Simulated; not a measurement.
# CdCO3: a trial structure relaxed, part 2 of 4

Where does CdCO3 go from the start given, structure reported for this formula (R-3c, No. 167)?

DFT PBE, scalar-relativistic, plane waves, PAW. Earlier steps stand in the parts before.

### Step 3. Coarse relaxation

File input.yaml:

```yaml
crystal:
  lattice:
    - [2.4601996976, 1.4203969577, 5.43267]
    - [-2.4601996976, 1.4203969577, 5.43267]
    - [0.0, -2.8407939153, 5.43267]
  atoms:
    - { symbol: Cd, position: [0.0, 0.0, 0.0] }
    - { symbol: Cd, position: [0.5, 0.5, 0.5] }
    - { symbol: C, position: [0.25, 0.25, 0.25] }
    - { symbol: C, position: [0.75, 0.75, 0.75] }
    - { symbol: O, position: [0.5114, 0.9886, 0.25] }
    - { symbol: O, position: [0.25, 0.5114, 0.9886] }
    - { symbol: O, position: [0.9886, 0.25, 0.5114] }
    - { symbol: O, position: [0.4886, 0.0114, 0.75] }
    - { symbol: O, position: [0.75, 0.4886, 0.0114] }
    - { symbol: O, position: [0.0114, 0.75, 0.4886] }
basis:
  ecutwfc: 420
kpoints:
  mp_grid: { grid: [6, 6, 6] }
hamiltonian:
  xc: pbe
scf:
  occupations: { method: gaussian, width: 0.1 }
  lower_state_search: "off"
output:
  forces: true
  stress: true
  eigenvalues: true
relax:
  adjacent_minimum: "off"
  f_tol: 0.04
  max_steps: 70
  cell: { stress_tol: 0.4 }
```

Command:

```console
> dft run input.yaml --threads 1 --pin off --max-ram 2560MiB --backend cpu --events-out ev --progress --plain --runs-dir out
```

The program printed:

```text
Warning: RAYON_NUM_THREADS=1 ignored (pool sized by the plan → 1); use --threads N
Engine: dft, x86_64-unknown-linux-gnu
Pseudopotentials: kind: paw
Pseudopotential: Cd, paw, valence charge 20, recommended cutoff 420 eV (normal), Cd.paw
Pseudopotential: C, paw, valence charge 4, recommended cutoff 420 eV (normal), C.paw
Pseudopotential: O, paw, valence charge 6, recommended cutoff 420 eV (normal), O.paw
Functional definition: PBE
  parameter kappa = 0.804
  parameter beta = 0.06672455060314922
  exchange = pbe_x(kappa = kappa, mu = beta*pi^2/3)
  correlation = pbe_c(beta = beta)
Crystal: 10 atoms, lattice volume = 113.905 Å³
Basis set: ecut = 420 eV, 2221 PW (Γ), exchange–correlation on 90×90×90 points (8 copies of the dense FFT grid, shifted against one another)
Bands: 52, of which v1, the nominal top of the filled ones, is band 42 counted from 1 (41 counted from 0)
Symmetry: 12 space group operations
Space group: R-3c (ITA 167), of the structure as read, at distance tolerance 4.8e-5 Å
k-points: 32 of 216
Non-local potential: Cd, projectors of the file, l = 0: 3, l = 1: 2, l = 2: 2, l = 3: 1
Non-local potential: C, projectors of the file, l = 0: 2, l = 1: 2, l = 2: 1
Non-local potential: O, projectors of the file, l = 0: 2, l = 1: 2, l = 2: 1
PAW form: soft (Blöchl's): semilocal exchange-correlation on the pseudo side does not see the compensation charge
PAW one-centre angular grid: Cd, 590 points (default); XC on 64 Gauss nodes
PAW one-centre angular grid: C, 110 points (default); XC on 64 Gauss nodes
PAW one-centre angular grid: O, 110 points (default); XC on 64 Gauss nodes
Initial density: superposition of atomic densities (neutral atoms: chi_scale 0, normalization atom), corrected by the library's trained network
Initial wavefunctions: pseudopotential atomic-orbital guess
Functional: x = pbe(κ = 0.804, μ = 0.2195149727645171), c = pbe(β = 0.06672455060314922)
SCF iter   1: F=—  HF=-20414.005850 eV  |F-HF|=—  |Δ(HF+E_count)|=         —  Δρ=1.28e-3  dr2=4.43e-4  ethr=1.77e-3  ⟨swp⟩=6.9  Hψ=6593  notcnv=0  defer=30
preconditioner: auto → Resta (q_TF=auto, 2.593 Å⁻¹)  ε∞=4.4  [insulator: Δε(μ)=2.955 eV  Ē_g=15.533 eV  σ=0.100 eV  W_gap=1.00  n_scr=34 (ndim 8)  ℏωp=28.7 eV  f_vac=0.070  D(μ)=0.00/eV (n_scr^D=0)  ε∞_Penn≈4.4]
SCF iter   2: F=—  HF=-20414.008360 eV  |F-HF|=—  |Δ(HF+E_count)|=   2.51e-3  Δρ=6.50e-4  dr2=1.11e-4  ethr=5.27e-7  ⟨swp⟩=3.0  Hψ=3850  notcnv=0  defer=34
SCF iter   3: F=—  HF=-20414.009244 eV  |F-HF|=—  |Δ(HF+E_count)|=   8.84e-4  Δρ=1.49e-4  dr2=1.59e-5  ethr=1.32e-7  ⟨swp⟩=2.0  Hψ=2577  notcnv=0  defer=34
SCF iter   4: F=—  HF=-20414.009170 eV  |F-HF|=—  |Δ(HF+E_count)|=   7.40e-5  Δρ=5.78e-5  dr2=2.75e-6  ethr=1.89e-8  ⟨swp⟩=2.0  Hψ=2584  notcnv=0  defer=34
SCF iter   5: F=—  HF=-20414.009173 eV  |F-HF|=—  |Δ(HF+E_count)|=   3.03e-6  Δρ=2.19e-5  dr2=4.51e-7  ethr=3.28e-9  ⟨swp⟩=2.0  Hψ=2584  notcnv=0  defer=34
SCF iter   6: F=-20414.009173 eV  HF=-20414.009173 eV  |F-HF|=5.88e-8  |Δ(HF+E_count)|=   7.33e-7  Δρ=5.66e-6  dr2=2.39e-8  ethr=1.19e-10  ⟨swp⟩=11.2  Hψ=7353  notcnv=0
SCF 1 converged in 6 iterations: F = -20414.009173 eV  dr2 = 2.39e-8
relax step   1: F+E_penalty+E_count = -20414.00917335 eV  Δ(F+E_penalty+E_count) = +0.000e0 eV  max|allowed force component| = 2.980e-1 eV/Å  Δτ_max = 0.0000 Å  P = +6.329 GPa  Ω = 113.905 Å³  (6 SCF iters, dr2 threshold 1.00e-7 eV, accepted)
Crystal: 10 atoms, lattice volume = 119.804 Å³
Basis set: ecut = 420 eV, 2377 PW (Γ), exchange–correlation on 90×90×90 points (8 copies of the dense FFT grid, shifted against one another)
Initial density: handed on by an earlier stage of this run
Initial wavefunctions: those handed on with the density
iter 1 solved again at ethr=5.61e-5 eV; its pass at ethr=3.10e-3 eV (dr2=4.72e-2 eV) is discarded
SCF iter   1: F=—  HF=-20414.089709 eV  |F-HF|=—  |Δ(HF+E_count)|=         —  Δρ=5.91e-3  dr2=4.41e-2  ethr=5.61e-5  ⟨swp⟩=1.8  Hψ=7256  notcnv=0
preconditioner: auto → Resta (q_TF=auto, 2.572 Å⁻¹)  ε∞=4.4  [insulator: Δε(μ)=2.664 eV  Ē_g=15.149 eV  σ=0.100 eV  W_gap=1.00  n_scr=34 (ndim 8)  ℏωp=28.0 eV  f_vac=0.097  D(μ)=0.00/eV (n_scr^D=0)  ε∞_Penn≈4.4]
SCF iter   2: F=—  HF=-20414.077637 eV  |F-HF|=—  |Δ(HF+E_count)|=   1.21e-2  Δρ=3.04e-3  dr2=1.14e-2  ethr=5.25e-5  ⟨swp⟩=2.8  Hψ=2637  notcnv=0
SCF iter   3: F=—  HF=-20414.074485 eV  |F-HF|=—  |Δ(HF+E_count)|=   3.15e-3  Δρ=9.15e-4  dr2=1.57e-3  ethr=1.36e-5  ⟨swp⟩=2.1  Hψ=2715  notcnv=0
SCF iter   4: F=—  HF=-20414.074301 eV  |F-HF|=—  |Δ(HF+E_count)|=   1.85e-4  Δρ=3.77e-4  dr2=1.11e-4  ethr=1.87e-6  ⟨swp⟩=2.0  Hψ=2675  notcnv=0
SCF iter   5: F=—  HF=-20414.074231 eV  |F-HF|=—  |Δ(HF+E_count)|=   7.02e-5  Δρ=1.51e-4  dr2=2.25e-5  ethr=1.33e-7  ⟨swp⟩=2.0  Hψ=2752  notcnv=0
SCF iter   6: F=-20414.074250 eV  HF=-20414.074248 eV  |F-HF|=1.71e-6  |Δ(HF+E_count)|=   1.74e-5  Δρ=2.60e-5  dr2=7.41e-7  ethr=1.19e-9  ⟨swp⟩=5.5  Hψ=7905  notcnv=0
SCF 2 converged in 6 iterations: F = -20414.074250 eV  dr2 = 7.41e-7
relax step   2: F+E_penalty+E_count = -20414.07424984 eV  Δ(F+E_penalty+E_count) = -6.508e-2 eV  max|allowed force component| = 2.163e-1 eV/Å  Δτ_max = 0.0150 Å  P = +0.218 GPa  Ω = 119.804 Å³  energy of the carried Pulay correction = -2.639e-2 eV  (6 SCF iters, dr2 threshold 1.00e-6 eV, accepted)
Crystal: 10 atoms, lattice volume = 119.393 Å³
Basis set: ecut = 420 eV, 2353 PW (Γ), exchange–correlation on 90×90×90 points (8 copies of the dense FFT grid, shifted against one another)
iter 1 solved again at ethr=7.72e-7 eV; its pass at ethr=3.10e-3 eV (dr2=6.48e-4 eV) is discarded
SCF iter   1: F=—  HF=-20414.078742 eV  |F-HF|=—  |Δ(HF+E_count)|=         —  Δρ=9.02e-4  dr2=6.63e-4  ethr=7.72e-7  ⟨swp⟩=2.4  Hψ=7008  notcnv=0
preconditioner: auto → Resta (q_TF=auto, 2.573 Å⁻¹)  ε∞=4.4  [insulator: Δε(μ)=2.657 eV  Ē_g=15.203 eV  σ=0.100 eV  W_gap=1.00  n_scr=34 (ndim 8)  ℏωp=28.0 eV  f_vac=0.083  D(μ)=0.00/eV (n_scr^D=0)  ε∞_Penn≈4.4]
SCF iter   2: F=—  HF=-20414.078577 eV  |F-HF|=—  |Δ(HF+E_count)|=   1.65e-4  Δρ=3.75e-4  dr2=9.10e-5  ethr=7.72e-7  ⟨swp⟩=2.2  Hψ=2209  notcnv=0
SCF iter   3: F=—  HF=-20414.078561 eV  |F-HF|=—  |Δ(HF+E_count)|=   1.64e-5  Δρ=1.25e-4  dr2=9.96e-6  ethr=1.08e-7  ⟨swp⟩=2.0  Hψ=2513  notcnv=0
SCF iter   4: F=—  HF=-20414.078560 eV  |F-HF|=—  |Δ(HF+E_count)|=   6.66e-7  Δρ=3.83e-5  dr2=1.51e-6  ethr=1.19e-8  ⟨swp⟩=2.7  Hψ=2640  notcnv=0
SCF iter   5: F=-20414.078560 eV  HF=-20414.078560 eV  |F-HF|=4.49e-8  |Δ(HF+E_count)|=   8.54e-8  Δρ=1.05e-5  dr2=8.60e-8  ethr=1.19e-9  ⟨swp⟩=6.5  Hψ=6779  notcnv=0
SCF 3 converged in 5 iterations: F = -20414.078560 eV  dr2 = 8.60e-8
relax step   3: F+E_penalty+E_count = -20414.07856026 eV  Δ(F+E_penalty+E_count) = -4.310e-3 eV  max|allowed force component| = 4.143e-2 eV/Å  Δτ_max = 0.0030 Å  P = +0.076 GPa  Ω = 119.393 Å³  energy of the carried Pulay correction = -2.459e-2 eV  (5 SCF iters, dr2 threshold 1.00e-6 eV, accepted)
Crystal: 10 atoms, lattice volume = 119.363 Å³
iter 1 solved again at ethr=4.91e-8 eV; its pass at ethr=3.10e-3 eV (dr2=4.12e-5 eV) is discarded
SCF iter   1: F=—  HF=-20414.078789 eV  |F-HF|=—  |Δ(HF+E_count)|=         —  Δρ=2.70e-4  dr2=4.31e-5  ethr=4.91e-8  ⟨swp⟩=2.1  Hψ=6727  notcnv=0
preconditioner: auto → Resta (q_TF=auto, 2.573 Å⁻¹)  ε∞=4.4  [insulator: Δε(μ)=2.668 eV  Ē_g=15.202 eV  σ=0.100 eV  W_gap=1.00  n_scr=34 (ndim 8)  ℏωp=28.0 eV  f_vac=0.084  D(μ)=0.00/eV (n_scr^D=0)  ε∞_Penn≈4.4]
SCF iter   2: F=—  HF=-20414.078779 eV  |F-HF|=—  |Δ(HF+E_count)|=   9.92e-6  Δρ=1.13e-4  dr2=5.76e-6  ethr=4.91e-8  ⟨swp⟩=2.1  Hψ=2105  notcnv=0
SCF iter   3: F=—  HF=-20414.078778 eV  |F-HF|=—  |Δ(HF+E_count)|=   5.51e-7  Δρ=3.61e-5  dr2=5.46e-7  ethr=6.86e-9  ⟨swp⟩=2.0  Hψ=2695  notcnv=0
SCF iter   4: F=-20414.078778 eV  HF=-20414.078778 eV  |F-HF|=3.49e-8  |Δ(HF+E_count)|=   3.95e-8  Δρ=1.13e-5  dr2=6.17e-8  ethr=1.28e-10  ⟨swp⟩=6.7  Hψ=6450  notcnv=0
SCF 4 converged in 4 iterations: F = -20414.078778 eV  dr2 = 6.17e-8
relax step   4: F+E_penalty+E_count = -20414.07877842 eV  Δ(F+E_penalty+E_count) = -2.182e-4 eV  max|allowed force component| = 2.334e-4 eV/Å  Δτ_max = 0.0010 Å  P = +0.004 GPa  Ω = 119.363 Å³  energy of the carried Pulay correction = -2.446e-2 eV  (4 SCF iters, dr2 threshold 1.07e-7 eV, accepted)
Initial wavefunctions: pseudopotential atomic-orbital guess (no wavefunctions were taken with the density)
iter 1 solved again at ethr=1.84e-7 eV; its pass at ethr=3.10e-3 eV (dr2=1.55e-4 eV) is discarded
SCF iter   1: F=—  HF=-20414.109030 eV  |F-HF|=—  |Δ(HF+E_count)|=         —  Δρ=4.97e-4  dr2=4.03e-5  ethr=1.84e-7  ⟨swp⟩=3.9  Hψ=10701  notcnv=0
preconditioner: auto → Resta (q_TF=auto, 2.573 Å⁻¹)  ε∞=4.4  [insulator: Δε(μ)=2.671 eV  Ē_g=15.202 eV  σ=0.100 eV  W_gap=1.00  n_scr=34 (ndim 8)  ℏωp=28.0 eV  f_vac=0.084  D(μ)=0.00/eV (n_scr^D=0)  ε∞_Penn≈4.4]
SCF iter   2: F=—  HF=-20414.109631 eV  |F-HF|=—  |Δ(HF+E_count)|=   6.02e-4  Δρ=2.39e-4  dr2=9.71e-6  ethr=4.79e-8  ⟨swp⟩=2.1  Hψ=2717  notcnv=0
SCF iter   3: F=—  HF=-20414.109841 eV  |F-HF|=—  |Δ(HF+E_count)|=   2.10e-4  Δρ=7.26e-5  dr2=9.08e-7  ethr=1.16e-8  ⟨swp⟩=2.1  Hψ=2542  notcnv=0
SCF iter   4: F=—  HF=-20414.109737 eV  |F-HF|=—  |Δ(HF+E_count)|=   1.04e-4  Δρ=6.57e-6  dr2=1.44e-8  ethr=1.08e-9  ⟨swp⟩=2.0  Hψ=2752  notcnv=0
SCF iter   5: F=-20414.109737 eV  HF=-20414.109737 eV  |F-HF|=2.34e-9  |Δ(HF+E_count)|=   1.61e-8  Δρ=1.32e-6  dr2=6.78e-10  ethr=7.62e-12  ⟨swp⟩=6.7  Hψ=6186  notcnv=0
SCF 5 converged in 5 iterations: F = -20414.109737 eV  dr2 = 6.78e-10
relax step   5: F+E_penalty+E_count = -20414.10973710 eV  Δ(F+E_penalty+E_count) = -3.096e-2 eV  max|allowed force component| = 2.091e-3 eV/Å  Δτ_max = 0.0000 Å  P = +0.400 GPa  Ω = 119.363 Å³  stress off target by 4.99e-1 GPa  SCF on the basis re-selected at this cell (its energy is not comparable with the rows above)  (5 SCF iters)
basis re-selected at this cell: Δ(F+E_penalty+E_count) = -3.096e-2 eV, ΔP = +0.396 GPa vs the last step (what re-selecting the basis moved, of the pressure what is left beyond the Pulay correction that the steps carried, after the strain that the cell walked since its last selection, with what the two solves' SCF thresholds leave and, on support functions, any second-order correction that the steps lacked; it is no measure of the basis error at this ecutwfc). This SCF's stress stands 4.99e-1 GPa from its target on what of the cell is left free (relax.cell.stress_tol is 4.00e-1 GPa) and its largest allowed force component is 2.09e-3 eV/Å (relax.f_tol is 4.00e-2 eV/Å): not within both, so this SCF does not close the relaxation
Crystal: 10 atoms, lattice volume = 119.891 Å³
Basis set: ecut = 420 eV, 2359 PW (Γ), exchange–correlation on 90×90×90 points (8 copies of the dense FFT grid, shifted against one another)
iter 1 solved again at ethr=6.21e-7 eV; its pass at ethr=3.10e-3 eV (dr2=5.22e-4 eV) is discarded
SCF iter   1: F=—  HF=-20414.108138 eV  |F-HF|=—  |Δ(HF+E_count)|=         —  Δρ=4.88e-4  dr2=2.94e-4  ethr=6.21e-7  ⟨swp⟩=2.9  Hψ=7298  notcnv=0
preconditioner: auto → Resta (q_TF=auto, 2.571 Å⁻¹)  ε∞=4.4  [insulator: Δε(μ)=2.649 eV  Ē_g=15.175 eV  σ=0.100 eV  W_gap=1.00  n_scr=34 (ndim 8)  ℏωp=28.0 eV  f_vac=0.087  D(μ)=0.00/eV (n_scr^D=0)  ε∞_Penn≈4.4]
SCF iter   2: F=—  HF=-20414.108072 eV  |F-HF|=—  |Δ(HF+E_count)|=   6.53e-5  Δρ=2.60e-4  dr2=8.06e-5  ethr=3.50e-7  ⟨swp⟩=2.1  Hψ=2301  notcnv=0
SCF iter   3: F=—  HF=-20414.108061 eV  |F-HF|=—  |Δ(HF+E_count)|=   1.12e-5  Δρ=8.48e-5  dr2=1.26e-5  ethr=9.60e-8  ⟨swp⟩=2.6  Hψ=2758  notcnv=0
SCF iter   4: F=—  HF=-20414.108061 eV  |F-HF|=—  |Δ(HF+E_count)|=   2.75e-7  Δρ=3.46e-5  dr2=1.00e-6  ethr=1.50e-8  ⟨swp⟩=2.0  Hψ=2745  notcnv=0
SCF iter   5: F=-20414.108062 eV  HF=-20414.108062 eV  |F-HF|=1.66e-7  |Δ(HF+E_count)|=   5.92e-7  Δρ=1.32e-5  dr2=2.00e-7  ethr=7.41e-10  ⟨swp⟩=6.0  Hψ=6555  notcnv=0
SCF 6 converged in 5 iterations: F = -20414.108062 eV  dr2 = 2.00e-7
relax step   6: F+E_penalty+E_count = -20414.10806224 eV  Δ(F+E_penalty+E_count) = +1.675e-3 eV  max|allowed force component| = 4.437e-3 eV/Å  Δτ_max = 0.0002 Å  P = +0.063 GPa  Ω = 119.891 Å³  energy of the carried Pulay correction = -2.550e-3 eV  (5 SCF iters, dr2 threshold 6.22e-7 eV, accepted)
iter 1 solved again at ethr=1.41e-7 eV; its pass at ethr=3.10e-3 eV (dr2=1.19e-4 eV) is discarded
SCF iter   1: F=—  HF=-20414.110662 eV  |F-HF|=—  |Δ(HF+E_count)|=         —  Δρ=4.79e-5  dr2=4.81e-7  ethr=1.41e-7  ⟨swp⟩=4.0  Hψ=10813  notcnv=0
preconditioner: auto → Resta (q_TF=auto, 2.571 Å⁻¹)  ε∞=4.4  [insulator: Δε(μ)=2.648 eV  Ē_g=15.179 eV  σ=0.100 eV  W_gap=1.00  n_scr=34 (ndim 8)  ℏωp=28.0 eV  f_vac=0.086  D(μ)=0.00/eV (n_scr^D=0)  ε∞_Penn≈4.4]
SCF iter   2: F=—  HF=-20414.110566 eV  |F-HF|=—  |Δ(HF+E_count)|=   9.68e-5  Δρ=2.50e-5  dr2=1.72e-7  ethr=5.72e-10  ⟨swp⟩=2.0  Hψ=2704  notcnv=0
SCF iter   3: F=—  HF=-20414.110566 eV  |F-HF|=—  |Δ(HF+E_count)|=   6.42e-7  Δρ=6.28e-6  dr2=3.33e-8  ethr=2.04e-10  ⟨swp⟩=2.0  Hψ=2733  notcnv=0
SCF iter   4: F=-20414.110566 eV  HF=-20414.110566 eV  |F-HF|=6.46e-9  |Δ(HF+E_count)|=   2.72e-9  Δρ=1.48e-6  dr2=3.71e-9  ethr=7.62e-12  ⟨swp⟩=5.1  Hψ=6999  notcnv=0
SCF 7 converged in 4 iterations: F = -20414.110566 eV  dr2 = 3.71e-9
relax step   7: F+E_penalty+E_count = -20414.11056618 eV  Δ(F+E_penalty+E_count) = -2.504e-3 eV  max|allowed force component| = 4.245e-3 eV/Å  Δτ_max = 0.0000 Å  P = +0.080 GPa  Ω = 119.891 Å³  stress off target by 8.08e-2 GPa  SCF on the basis re-selected at this cell (its energy is not comparable with the rows above)  (4 SCF iters)
basis re-selected at this cell: Δ(F+E_penalty+E_count) = -2.504e-3 eV, ΔP = +0.016 GPa vs the last step (what re-selecting the basis moved, of the pressure what is left beyond the Pulay correction that the steps carried, after the strain that the cell walked since its last selection, with what the two solves' SCF thresholds leave and, on support functions, any second-order correction that the steps lacked; it is no measure of the basis error at this ecutwfc). This SCF's stress stands 8.08e-2 GPa from its target on what of the cell is left free (relax.cell.stress_tol is 4.00e-1 GPa) and its largest allowed force component is 4.25e-3 eV/Å (relax.f_tol is 4.00e-2 eV/Å): within both
SCF converged after 4 iterations
Free energy (F): -20414.110566 eV
Harris-Foulkes:  -20414.110566 eV  (|F-HF|=6.46e-9)
Internal energy: -20414.110566 eV  (E = F + TS)
E sigma→0 (E₀):  -20414.110566 eV
Fermi energy:    7.974311 eV
--- Per-component energies (eV) ---
  E_band       = -1088.132134
  E_kinetic    = 2240.786660
  E_local      = -9480.575955  (includes V_loc(G=0)·N_el)
  E_nonlocal   = 416.171309
  E_hartree    = 4086.417910
  E_xc         = -885.343193
  E_vxc        = -1117.866627  (∫ρ·V_xc dr)
  E_paw        = -9321.218961  (= ΣΔE_a)
  E_vpaw       = -1319.501428  (= ΣTr[D̂ρ^β])
  E_aug_tail   = 0.014836  (compensation charges beyond the density's cutoff)
  E_ewald      = -7470.363171
  E_smearing   = -0.000000  (= −TS)
  E_closure    = 0.000000  (closes the sum)
  Σ components = -20414.110566   (vs F -20414.110566, Δ=0.00e0)
--- Forces (eV/Å), atoms counted from 1 ---
  atom   1  Cd     0.00000000    -0.00000000    -0.00000000
  atom   2  Cd     0.00000000     0.00000000     0.00000000
  atom   3  C     -0.00000000    -0.00000000     0.00000000
  atom   4  C      0.00000000     0.00000000    -0.00000000
  atom   5  O      0.00424540    -0.00000000    -0.00000000
  atom   6  O     -0.00212270     0.00367663    -0.00000000
  atom   7  O     -0.00212270    -0.00367663     0.00000000
  atom   8  O     -0.00424540     0.00000000     0.00000000
  atom   9  O      0.00212270    -0.00367663     0.00000000
  atom  10  O      0.00212270     0.00367663    -0.00000000
  max |Σ_I F_I| component: 6.94e-18 eV/Å
--- Stress (GPa, compression-positive) ---
        0.079205       0.000000       0.000000
        0.000000       0.079205       0.000000
        0.000000       0.000000       0.080755
  P = ⅓ Tr σ = 0.0797 GPa (0.797 kbar)
--- Band table (eV; the first three rows and the last of 32) ---
  k-point 0: bands = ["-93.6640", "-93.6640", "-54.7759", "-54.7759", "-54.7756", "-54.7756", "-54.7417", "-54.7409", "-15.4216", "-15.1805", "-12.2302", "-12.2302", "-12.1051", "-12.1051", "-2.1168", "-1.7154", "-1.1085", "-1.1085", "-0.6825", "-0.2133", "-0.2133", "0.0875", "0.0875", "0.2667", "0.2667", "0.4114", "0.4114", "0.4398", "0.8107", "1.4322", "2.2427", "2.2427", "4.2169", "4.2169", "4.7671", "4.8602", "4.8602", "5.4277", "5.4277", "5.4951", "5.6616", "5.6616", "9.2960", "10.7800", "11.7281", "14.4374", "14.8732", "16.2128", "16.2128", "16.7417", "16.7417", "17.4349"]
  k-point 1: bands = ["-93.6640", "-93.6640", "-54.7759", "-54.7759", "-54.7756", "-54.7756", "-54.7416", "-54.7410", "-15.3911", "-15.1870", "-12.2343", "-12.2270", "-12.1457", "-12.1226", "-1.9895", "-1.8507", "-1.0048", "-0.9658", "-0.5743", "-0.2661", "-0.1919", "-0.0545", "0.0619", "0.2796", "0.3625", "0.4259", "0.4393", "0.5558", "0.8556", "1.3886", "2.1724", "2.1798", "3.9050", "3.9410", "4.7093", "4.7615", "5.1159", "5.1694", "5.3915", "5.4055", "5.5614", "6.0015", "9.7649", "10.8531", "11.8612", "14.2841", "14.8400", "15.5634", "16.1775", "16.3739", "16.7082", "17.5956"]
  k-point 2: bands = ["-93.6640", "-93.6640", "-54.7759", "-54.7759", "-54.7757", "-54.7757", "-54.7415", "-54.7411", "-15.3202", "-15.2079", "-12.2493", "-12.2247", "-12.2134", "-12.1616", "-1.9262", "-1.8223", "-0.8215", "-0.7543", "-0.4933", "-0.4098", "-0.0286", "-0.0282", "0.2187", "0.2487", "0.3001", "0.4086", "0.5849", "0.7025", "1.0418", "1.3014", "1.9079", "1.9136", "3.4456", "3.5289", "4.3842", "4.5717", "4.8250", "5.2137", "5.3429", "5.3865", "5.9023", "6.3319", "10.7472", "11.1018", "12.0025", "13.2539", "14.9506", "15.3743", "15.7486", "16.1326", "16.5289", "16.7850"]
  k-point 31: bands = ["-93.6640", "-93.6640", "-54.7758", "-54.7758", "-54.7758", "-54.7758", "-54.7413", "-54.7413", "-15.3026", "-15.3026", "-12.1683", "-12.1683", "-12.1683", "-12.1683", "-2.0111", "-2.0111", "-0.8137", "-0.8137", "-0.8137", "-0.8137", "0.0121", "0.0121", "0.1780", "0.1780", "0.1780", "0.1780", "1.0634", "1.0634", "1.3848", "1.3848", "1.3848", "1.3848", "4.9991", "4.9991", "4.9991", "4.9991", "5.1396", "5.1396", "5.1456", "5.1456", "5.1456", "5.1456", "10.0153", "10.0153", "12.6148", "12.6148", "16.3847", "16.3847", "16.4001", "16.4001", "16.4001", "16.4001"]
--- Relaxed structure (5 steps of the walk, 5 accepted, 2 SCFs on fresh bases) ---
  F+E_penalty+E_count = -20414.11056618 eV   max|allowed force component| = 4.245e-3 eV/Å   (the final SCF, on the basis selected at the relaxed cell)
  cell:  # Å, volume = 119.8906 Å³
    - [2.499103266336765, 1.4428579435692048, 5.541485172136042]
    - [-2.499103266336765, 1.4428579435692048, 5.541485172136042]
    - [2.8834262869336655e-33, -2.885715887087408, 5.541485172149321]
  atoms:
    - { symbol: Cd, position: [-2.335793213178662e-21, 4.558998548395147e-20, -4.3254192270470513e-20] }
    - { symbol: Cd, position: [0.49999999999999994, 0.49999999999999994, 0.49999999999999994] }
    - { symbol: C, position: [0.24999999999999997, 0.24999999999999997, 0.24999999999999997] }
    - { symbol: C, position: [0.75, 0.75, 0.75] }
    - { symbol: O, position: [0.5091950914278887, 0.9908049085721111, 0.24999999999999994] }
    - { symbol: O, position: [0.2499999999999999, 0.5091950914278887, 0.9908049085721111] }
    - { symbol: O, position: [0.9908049085721112, 0.25, 0.5091950914278887] }
    - { symbol: O, position: [0.49080490857211123, 0.009195091427888824, 0.7499999999999998] }
    - { symbol: O, position: [0.7499999999999999, 0.4908049085721111, 0.009195091427888769] }
    - { symbol: O, position: [0.009195091427888824, 0.75, 0.4908049085721111] }
```

Run time: 69 s. Hardware: 1 thread of Intel Xeon at 2.70GHz, shared host; peak memory 0.53 GiB.

Relaxation path:

```csv
step,E - E(step 1) (eV/cell),largest force component (eV/Å),pressure (GPa),volume (Å³)
1,0.0000,0.2980,6.33,113.91
2,-0.0651,0.2163,0.22,119.80
3,-0.0694,0.0414,0.08,119.39
4,-0.0696,0.0002,0.00,119.36
5,-0.1006,0.0021,0.40,119.36
6,-0.0989,0.0044,0.06,119.89
7,-0.1014,0.0042,0.08,119.89
```

Step 1 is the start. Steps 5, 7 each repeat the geometry before them on a plane-wave basis chosen anew, so the energy can jump there without any move.

Lengths and angles in the start's conventional setting:

|  | before | after | change |
| --- | --- | --- | --- |
| a (Å) | 4.920 | 4.998 | +1.6 % |
| b (Å) | 4.920 | 4.998 | +1.6 % |
| c (Å) | 16.298 | 16.624 | +2.0 % |
| volume (Å³/atom) | 11.39 | 11.99 | +5.3 % |
| shortest distance (Å) | 1.286 | 1.296 | +0.7 % |
| space group (0.01 Å) | R-3c | R-3c | same |

Forces and stress were held to the start's 12 operations: a distortion of lower symmetry was not tested.

(Part 2 of 4 ends here.)
